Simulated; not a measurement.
**C (001): surface energy and levels**

The task, for C: compute energy, relaxation and work function or band edges of the (001) face.

A COD entry behind a cell of this session may itself be a prediction, so a difference from it is no test against experiment.

Computed with an electronic-structure code (DFT PBE, scalar-relativistic, plane waves, PAW, unless a step's input says otherwise).

**1. The system as given**

Symmetry: P6_3/mmc, No. 194, hexagonal system. Conventional cell: a = 2.512 Å, b = 2.512 Å, c = 4.180 Å, α = 90.00°, β = 90.00°, γ = 120.00°. Around C (site symmetry 3m) lie 4 C at 1.54 to 1.57 Å.

Coordinates:

```
C
1.0
     2.51156    0.00000    0.00000
    -1.25578    2.17508    0.00000
     0.00000    0.00000    4.18036
C
4
Cartesian
  0.0000 1.4501 0.2622
  1.2558 0.7250 2.3524
  0.0000 1.4501 1.8279
  1.2558 0.7250 3.9181
```

It is the result of an earlier relaxation at this level (volume 5.71 Å³/atom; gap on the mesh: 3.35 eV).

**2. Cutting the (001) slab**

Miller indices refer to the conventional cell of the relaxed bulk, P6_3/mmc (No. 194): a = 2.512 Å, b = 2.512 Å, c = 4.180 Å, α = 90.00°, β = 90.00°, γ = 120.00°.

The slab is a (001) slab, 11.0 Å thick as cut, with 15 Å of vacuum; its outer planes are C (top) and C (bottom).

The slab as cut. Its planes from the bottom up:

```
plane  atoms per cell  height over the lowest (Å)
    1               C                        0.00
    2               C                        0.52
    3               C                        2.09
    4               C                        2.61
    5               C                        4.18
    6               C                        4.70
    7               C                        6.27
    8               C                        6.80
    9               C                        8.36
   10               C                        8.89
   11               C                       10.45
   12               C                       10.98
```

**3. Single point on the unrelaxed (001) slab**

The cell repeats along c, and a dipole correction in the vacuum removes the field between the copies.

input.yaml reads:

```yaml
crystal:
  lattice:
    - [2.5115635517, 0.0, 0.0]
    - [-1.2557817758, 2.175077839, 0.0]
    - [0.0, 0.0, 25.9753746325]
  atoms:
    - { symbol: C, position: [0.3333333333, 0.6666666667, 0.2887350079] }
    - { symbol: C, position: [0.6666666667, 0.3333333333, 0.3089265409] }
    - { symbol: C, position: [0.6666666667, 0.3333333333, 0.3692026981] }
    - { symbol: C, position: [0.3333333333, 0.6666666667, 0.3893942311] }
    - { symbol: C, position: [0.3333333333, 0.6666666667, 0.4496703884] }
    - { symbol: C, position: [0.6666666667, 0.3333333333, 0.4698619214] }
    - { symbol: C, position: [0.6666666667, 0.3333333333, 0.5301380786] }
    - { symbol: C, position: [0.3333333333, 0.6666666667, 0.5503296116] }
    - { symbol: C, position: [0.3333333333, 0.6666666667, 0.6106057689] }
    - { symbol: C, position: [0.6666666667, 0.3333333333, 0.6307973019] }
    - { symbol: C, position: [0.6666666667, 0.3333333333, 0.6910734591] }
    - { symbol: C, position: [0.3333333333, 0.6666666667, 0.7112649921] }
basis:
  ecutwfc: 420
kpoints:
  mp_grid: { grid: [12, 12, 1] }
hamiltonian:
  xc: pbe
scf:
  occupations: { method: gaussian, width: 0.05 }
output:
  forces: true
  stress: true
  eigenvalues: true
  write_density: true
  write_potential: true
  elf: true
  volumetric_format: npy
efield:
  axis: 3
  dipole_correction: true
  ramp_width: 0.04
```

Launch:

```sh
$ dft run input.yaml --threads 1 --pin off --max-ram 2560MiB --backend cpu --events-out ev --progress --plain --runs-dir out
```

What it wrote:

```text
Warning: RAYON_NUM_THREADS=1 ignored (pool sized by the plan → 1); use --threads N
Engine: dft, x86_64-unknown-linux-gnu
Pseudopotentials: kind: paw
Pseudopotential: C, paw, valence charge 4, recommended cutoff 420 eV (normal), C.paw
Functional definition: PBE
  parameter kappa = 0.804
  parameter beta = 0.06672455060314922
  exchange = pbe_x(kappa = kappa, mu = beta*pi^2/3)
  correlation = pbe_c(beta = beta)
Crystal: 12 atoms, lattice volume = 141.899 Å³
Basis set: ecut = 420 eV, 2781 PW (Γ), exchange–correlation on 36×36×360 points (8 copies of the dense FFT grid, shifted against one another)
Bands: 36, of which v1, the nominal top of the filled ones, is band 24 counted from 1 (23 counted from 0)
Symmetry: 6 space group operations
k-points: 19 of 144 (time reversal used)
Non-local potential: C, projectors of the file, l = 0: 2, l = 1: 2, l = 2: 1
PAW form: soft (Blöchl's): semilocal exchange-correlation on the pseudo side does not see the compensation charge
PAW one-centre angular grid: C, 110 points (default); XC on 64 Gauss nodes
Initial density: superposition of atomic densities (neutral atoms: chi_scale 0, normalization atom), corrected by the library's trained network
Initial wavefunctions: pseudopotential atomic-orbital guess
Functional: x = pbe(κ = 0.804, μ = 0.2195149727645171), c = pbe(β = 0.06672455060314922)
SCF iter   1: F=—  HF=-3004.373891 eV  |F-HF|=—  |Δ(HF+E_count)|=         —  Δρ=1.09e-2  dr2=2.71e-1  ethr=1.77e-3  p=0.000 e·Å  D=1.25e-13 V/Å  ΔV_dip=-0.00 eV  dr2_dipole=8.98e-4  V_vac-E_F(+/−)=6.54/6.54 eV  ⟨swp⟩=8.4  Hψ=3946  notcnv=0  defer=53
efield: sawtooth ramp at fractional position 0.9800 (placed from the atoms, in the widest stretch of the axis that holds none; the zero of the levels goes with the place), width 0.0400; the density the first Hamiltonian is built on has a dipole p = 0.000 e·Å; the dipole correction subtracts the counter field D = 1.25e-13 V/Å, which shifts the + side's vacuum level by -0.00 eV against the − side's; the planar-averaged density in the ramp window peaks in size at 1.2e-4 e/Å³
preconditioner: auto → LDOS  [metal: Δε(μ)=0.022 eV  Ē_g=15.886 eV  σ=0.050 eV  W_gap=0.24  n_scr=18 (ndim 8)  ℏωp=21.6 eV  f_vac=0.456  D(μ)=12.74/eV (n_scr^D=170)  β→1.0]
SCF iter   2: F=—  HF=-3004.339427 eV  |F-HF|=—  |Δ(HF+E_count)|=   3.45e-2  Δρ=6.00e-3  dr2=1.46e-1  ethr=5.64e-4  p=-0.000 e·Å  D=-5.63e-5 V/Å  ΔV_dip=0.00 eV  dr2_dipole=9.61e-4  V_vac-E_F(+/−)=6.27/6.27 eV  ⟨swp⟩=3.2  Hψ=1081  notcnv=0  defer=86
SCF iter   3: F=—  HF=-3004.336264 eV  |F-HF|=—  |Δ(HF+E_count)|=   3.16e-3  Δρ=4.07e-3  dr2=7.87e-2  ethr=3.03e-4  p=0.000 e·Å  D=3.61e-6 V/Å  ΔV_dip=-0.00 eV  dr2_dipole=6.26e-4  V_vac-E_F(+/−)=5.96/5.96 eV  ⟨swp⟩=2.4  Hψ=824  notcnv=0  defer=89
SCF iter   4: F=—  HF=-3004.336644 eV  |F-HF|=—  |Δ(HF+E_count)|=   3.80e-4  Δρ=2.24e-3  dr2=3.83e-2  ethr=1.64e-4  p=0.000 e·Å  D=7.64e-6 V/Å  ΔV_dip=-0.00 eV  dr2_dipole=8.40e-6  V_vac-E_F(+/−)=5.65/5.65 eV  ⟨swp⟩=2.6  Hψ=916  notcnv=0  defer=89
SCF iter   5: F=—  HF=-3004.333739 eV  |F-HF|=—  |Δ(HF+E_count)|=   2.90e-3  Δρ=1.48e-3  dr2=1.99e-2  ethr=7.97e-5  p=0.000 e·Å  D=2.11e-5 V/Å  ΔV_dip=-0.00 eV  dr2_dipole=2.62e-7  V_vac-E_F(+/−)=5.54/5.54 eV  ⟨swp⟩=2.8  Hψ=867  notcnv=0  defer=89
SCF iter   6: F=—  HF=-3004.332179 eV  |F-HF|=—  |Δ(HF+E_count)|=   1.56e-3  Δρ=1.06e-3  dr2=8.86e-3  ethr=4.15e-5  p=0.000 e·Å  D=1.20e-5 V/Å  ΔV_dip=-0.00 eV  dr2_dipole=1.50e-5  V_vac-E_F(+/−)=5.58/5.58 eV  ⟨swp⟩=1.9  Hψ=711  notcnv=0  defer=89
SCF iter   7: F=—  HF=-3004.332183 eV  |F-HF|=—  |Δ(HF+E_count)|=   4.72e-6  Δρ=5.42e-4  dr2=9.91e-4  ethr=1.85e-5  p=-0.000 e·Å  D=-1.99e-6 V/Å  ΔV_dip=0.00 eV  dr2_dipole=1.07e-5  V_vac-E_F(+/−)=5.72/5.72 eV  ⟨swp⟩=3.0  Hψ=946  notcnv=0  defer=89
SCF iter   8: F=—  HF=-3004.332165 eV  |F-HF|=—  |Δ(HF+E_count)|=   1.85e-5  Δρ=2.59e-4  dr2=1.23e-4  ethr=2.06e-6  p=-0.000 e·Å  D=-6.54e-6 V/Å  ΔV_dip=0.00 eV  dr2_dipole=9.78e-6  V_vac-E_F(+/−)=5.79/5.79 eV  ⟨swp⟩=2.5  Hψ=1140  notcnv=0  defer=88
SCF iter   9: F=—  HF=-3004.332206 eV  |F-HF|=—  |Δ(HF+E_count)|=   4.08e-5  Δρ=1.61e-4  dr2=3.56e-5  ethr=2.56e-7  p=-0.000 e·Å  D=-8.42e-6 V/Å  ΔV_dip=0.00 eV  dr2_dipole=1.29e-7  V_vac-E_F(+/−)=5.81/5.81 eV  ⟨swp⟩=2.3  Hψ=1049  notcnv=0  defer=88
SCF iter  10: F=—  HF=-3004.332259 eV  |F-HF|=—  |Δ(HF+E_count)|=   5.31e-5  Δρ=8.87e-5  dr2=1.10e-5  ethr=7.42e-8  p=-0.000 e·Å  D=-5.47e-6 V/Å  ΔV_dip=0.00 eV  dr2_dipole=3.55e-7  V_vac-E_F(+/−)=5.81/5.81 eV  ⟨swp⟩=2.3  Hψ=1060  notcnv=0  defer=88
SCF iter  11: F=—  HF=-3004.332259 eV  |F-HF|=—  |Δ(HF+E_count)|=   6.91e-7  Δρ=4.05e-5  dr2=2.53e-6  ethr=2.28e-8  p=-0.000 e·Å  D=-2.79e-6 V/Å  ΔV_dip=0.00 eV  dr2_dipole=5.84e-9  V_vac-E_F(+/−)=5.81/5.81 eV  ⟨swp⟩=2.2  Hψ=997  notcnv=0  defer=88
SCF iter  12: F=—  HF=-3004.332261 eV  |F-HF|=—  |Δ(HF+E_count)|=   1.36e-6  Δρ=1.77e-5  dr2=4.91e-7  ethr=5.26e-9  p=-0.000 e·Å  D=-5.77e-7 V/Å  ΔV_dip=0.00 eV  dr2_dipole=4.05e-8  V_vac-E_F(+/−)=5.81/5.81 eV  ⟨swp⟩=2.6  Hψ=1203  notcnv=0  defer=88
SCF iter  13: F=—  HF=-3004.332261 eV  |F-HF|=—  |Δ(HF+E_count)|=   4.73e-7  Δρ=7.90e-6  dr2=1.44e-7  ethr=1.02e-9  p=-0.000 e·Å  D=-4.41e-7 V/Å  ΔV_dip=0.00 eV  dr2_dipole=1.14e-8  V_vac-E_F(+/−)=5.81/5.81 eV  ⟨swp⟩=2.1  Hψ=1040  notcnv=0  defer=88
SCF iter  14: F=-3004.332262 eV  HF=-3004.332262 eV  |F-HF|=2.85e-9  |Δ(HF+E_count)|=   3.15e-7  Δρ=2.32e-6  dr2=1.52e-8  ethr=2.08e-10  p=-0.000 e·Å  D=-2.72e-7 V/Å  ΔV_dip=0.00 eV  dr2_dipole=1.86e-10  V_vac-E_F(+/−)=5.81/5.81 eV  ⟨swp⟩=25.5  Hψ=7098  notcnv=0
SCF 1 converged in 14 iterations: F = -3004.332262 eV  dr2 = 1.52e-8
WARN: The output density's exchange-correlation potential varies sharply where the density is thin. Do not read a vacuum level from v_tot or v_xc, or from such a field of the output density. On a cell that repeats whose density bears no net charge and no dipole along the vacuum's axis use v_es (v_loc + v_h of the components); under efield.dipole_correction with no amplitude use v_es + v_field, which holds any external_charges[].barrier, or the levels of the report's work_function block, which leave it out; under a non-zero efield.amplitude the vacuum is tilted and has no level; on a cell that repeats and bears such a dipole with no correction it is tilted too, and efield.dipole_correction with no amplitude gives each side of its ramp a level where efield: is served; in a cell that repeats whose density bears a net charge (total_charge, or a fill off its count) it is curved and has none; of a slab under crystal.periodic whose density bears no net charge use v_es, which has a level on each side, short of where the two are joined; of another it falls or rises all the way out and has none; of a slab beside external_charges read slab_vacuum_level instead, which it has where they leave it neutral. The grid or the basis barely resolves most such structure, and the values can differ between equally converged runs; as a rule a tighter scf.convergence.dr2_threshold does not remove it. Where the density itself ripples (under the LDA too) a higher basis.ecutwfc lessens it. The files hold the spikes' plane waves up to the density's cutoff. Files: v_tot_of_output_density and the like, and their columns of v_z.tsv (output.write_potential); v_xc_of_output_density and the like, and their columns of v_comp_z.tsv (output.write_potential_components). Measured: with its Gaussian average of σ = 0.25 Å subtracted twice, the exchange-correlation potential is over 0.1 eV at 161 of the grid points where the equally averaged density (valence and model cores) is under 1e-3 e/Å³, and 0.403 eV at the most among them, at an averaged density of 2.3e-7 e/Å³. The input density's (outcome.potential() and, of a run that writes arrays, v_tot and v_xc) is over 0.1 eV, so measured, at 35 points of its own thin density, 0.139 eV at the most. See output.write_potential in the manual, Limitations
SCF converged after 14 iterations
Free energy (F): -3004.332262 eV
Harris-Foulkes:  -3004.332262 eV  (|F-HF|=2.85e-9)
Internal energy: -3004.313077 eV  (E = F + TS)
E sigma→0 (E₀):  -3004.322669 eV
Entropy (-TS):   -0.019185 eV (-1.599 meV/atom)
Fermi energy:    3.601448 eV
Dipole field:    D = -0.000022 V/Å  (p = -0.000017 e·Å, saw-weighted, corrected)
Work function:   Φ+ = 5.8110 eV   Φ− = 5.8104 eV
Levels:          The Fermi level and band energies are counted from a zero that moves with the ramp; work functions are not
--- Per-component energies (eV) ---
  E_band       = -266.443764
  E_kinetic    = 1093.878429
  E_local      = -45362.850018  (includes V_loc(G=0)·N_el)
  E_nonlocal   = 320.361620
  E_hartree    = 22239.789858
  E_xc         = -579.735960
  E_vxc        = -719.157623  (∫ρ·V_xc dr)
  E_paw        = -1189.331440  (= ΣΔE_a)
  E_vpaw       = -78.251340  (= ΣTr[D̂ρ^β])
  E_aug_tail   = 0.000099  (compensation charges beyond the density's cutoff)
  E_efield     = 0.000000  (sawtooth field / dipole correction)
  E_vefield    = 0.000000  (∫n·V_field dr)
  E_ewald      = 20473.574336
  E_smearing   = -0.019185  (= −TS)
  E_closure    = -0.000000  (closes the sum)
  Σ components = -3004.332262   (vs F -3004.332262, Δ=0.00e0)
--- Forces (eV/Å), atoms counted from 1 ---
  atom   1  C      0.00000000     0.00000000     3.67795102
  atom   2  C     -0.00000000    -0.00000000    -4.42327179
  atom   3  C      0.00000000    -0.00000000     1.05316046
  atom   4  C      0.00000000     0.00000000    -0.44008552
  atom   5  C      0.00000000     0.00000000     0.19730438
  atom   6  C      0.00000000    -0.00000000    -0.14495543
  atom   7  C      0.00000000    -0.00000000     0.14495612
  atom   8  C      0.00000000     0.00000000    -0.19729466
  atom   9  C      0.00000000     0.00000000     0.44007278
  atom  10  C     -0.00000000     0.00000000    -1.05314607
  atom  11  C      0.00000000    -0.00000000     4.42324545
  atom  12  C     -0.00000000     0.00000000    -3.67793649
  max |Σ_I F_I| component: 2.46e-7 eV/Å
--- Stress (GPa, compression-positive) ---
       -0.618058      -0.000000       0.000000
       -0.000000      -0.618058       0.000000
        0.000000       0.000000      -1.556638
  P = ⅓ Tr σ = -0.9309 GPa (-9.309 kbar)
--- Band table (eV; the first three rows and the last of 19) ---
  k-point 0: bands = ["-18.4806", "-17.7682", "-16.8025", "-15.5908", "-14.1567", "-13.1759", "-9.4101", "-7.2357", "-4.8049", "-2.2134", "0.1007", "0.1007", "0.3860", "0.6755", "0.6755", "1.3957", "1.3957", "2.1886", "2.1886", "3.0878", "3.0878", "3.2620", "3.2620", "3.4107", "3.9080", "8.3372", "8.3372", "8.9362", "8.9921", "9.2854", "9.2854", "9.4365", "10.0521", "10.3464", "10.3464", "10.4901"]
  k-point 1: bands = ["-18.3091", "-17.5976", "-16.6333", "-15.4239", "-13.9930", "-13.0185", "-9.2570", "-7.0951", "-4.6855", "-2.1355", "-0.7499", "-0.2477", "-0.1534", "0.3226", "0.3354", "0.6515", "1.0666", "1.3793", "1.8700", "2.2656", "2.4731", "2.7717", "2.9438", "3.5615", "3.9268", "8.3762", "8.7956", "9.1273", "9.2115", "9.2239", "9.7072", "9.7640", "10.1415", "10.3391", "10.8497", "10.9220"]
  k-point 2: bands = ["-17.7968", "-17.0879", "-16.1281", "-14.9255", "-13.5045", "-12.5479", "-8.8109", "-6.6937", "-4.3701", "-2.7327", "-2.2798", "-1.7816", "-1.3311", "-1.0446", "-0.4475", "-0.4116", "0.2001", "0.3022", "0.6538", "0.7631", "1.1243", "2.0308", "2.2046", "3.6448", "3.7532", "8.2772", "8.8247", "9.6745", "9.7355", "9.8394", "9.8700", "10.0420", "10.8838", "10.9220", "11.3153", "11.5423"]
  k-point 18: bands = ["-11.4102", "-11.4096", "-10.8908", "-10.7088", "-10.3046", "-9.2261", "-8.6079", "-8.4507", "-7.8250", "-7.3124", "-7.3086", "-7.1279", "-6.6003", "-6.6002", "-6.2303", "-5.2094", "-4.1577", "-3.8292", "-3.3268", "-3.2657", "-1.9984", "-1.9373", "-1.3549", "3.7606", "3.8007", "7.0833", "8.9132", "11.0498", "11.1341", "11.3769", "12.5650", "13.3959", "13.4909", "13.9182", "15.3615", "15.4170"]
```

It took 35 s on 1 thread of Intel Xeon at 2.50GHz (Skylake/Cascade Lake), shared host; peak memory 0.39 GiB.

Read from this run: work function 5.81 eV.

Plane-averaged electrostatic potential energy of an electron across the slab, counted from the Fermi level:

z (Å), V (eV) and a bar:
```
     1.73       5.81 ##############################
     2.31       5.81 ##############################
     2.60       5.81 ##############################
     3.17       5.81 ##############################
     3.46       5.81 ##############################
     4.04       5.81 ##############################
     4.62       5.80 ##############################
     4.91       5.80 ##############################
     5.48       5.73 ##############################
     5.77       5.63 ##############################
     6.35       4.74 #############################
     6.93      -0.95 ######################
     7.22      -9.38 #############
     7.79     -20.24 #
     8.08     -16.49 #####
     8.66      -2.50 #####################
     8.95      -2.60 #####################
     9.52     -17.07 ####
    10.10     -18.82 ##
    10.39     -11.72 ##########
    10.97      -2.41 #####################
    11.26      -7.61 ###############
    11.83     -20.96 
    12.41     -13.81 ########
    12.70      -5.83 #################
    13.28      -5.83 #################
    13.56     -13.81 ########
    14.14     -20.96 
    14.72      -7.61 ###############
    15.01      -2.41 #####################
    15.59     -11.72 ##########
    15.87     -18.82 ##
    16.45     -17.07 ####
    17.03      -2.60 #####################
    17.32      -2.50 #####################
    17.89     -16.49 #####
    18.18     -20.24 #
    18.76      -9.38 #############
    19.05      -0.95 ######################
    19.63       4.74 #############################
    20.20       5.63 ##############################
    20.49       5.73 ##############################
    21.07       5.80 ##############################
    21.36       5.80 ##############################
    21.93       5.81 ##############################
    22.51       5.81 ##############################
    22.80       5.81 ##############################
    23.38       5.81 ##############################
    23.67       5.81 ##############################
    24.24       5.81 ##############################
```

Density in a lattice plane of the grid's cell (edges 2.51 and 25.98 Å, at 0.333 of the third edge), which holds C.

Ten even steps from ' ' (0.00 e/Å³) to '@' (1.67 e/Å³):
```
            
            
            
            
            
++==++@@@@@@
::..::**@@**
------------
====++**##**
..  ..++%%++
====++**##**
------------
::..::**@@**
++==++@@@@@@
            
            
            
            
            
            
```
Columns run along the first of these edges and rows up along the second, over one cell in 6 and 20 even steps from the bottom left corner. Atoms in the plane (fractional): C at (0.67, 0.31), C at (0.67, 0.37), C at (0.67, 0.47), C at (0.67, 0.53), C at (0.67, 0.63), C at (0.67, 0.69).

ELF in the same plane.

Ten even steps from ' ' (0.00) to '@' (0.93):
```
            
            
            
            
--++--      
%%++%%**..##
--..--##%%##
++==++++==++
##++####++##
::  ::%%@@%%
##++####++##
++==++++==++
--..--##%%##
%%++%%**..##
--++--      
            
            
            
            
            
```
Columns run along the first of these edges and rows up along the second, over one cell in 6 and 20 even steps from the bottom left corner. Atoms in the plane (fractional): C at (0.67, 0.31), C at (0.67, 0.37), C at (0.67, 0.47), C at (0.67, 0.53), C at (0.67, 0.63), C at (0.67, 0.69).

Both are smooth fields of the valence electrons: close to the nuclei they are not physical.

Outside the cores ELF peaks at 0.94 on the C–C line, 0.8 Å from C; 0.88 beside C, off the lines to its neighbours, 0.9 Å from C.

[end of part 1 of 2]
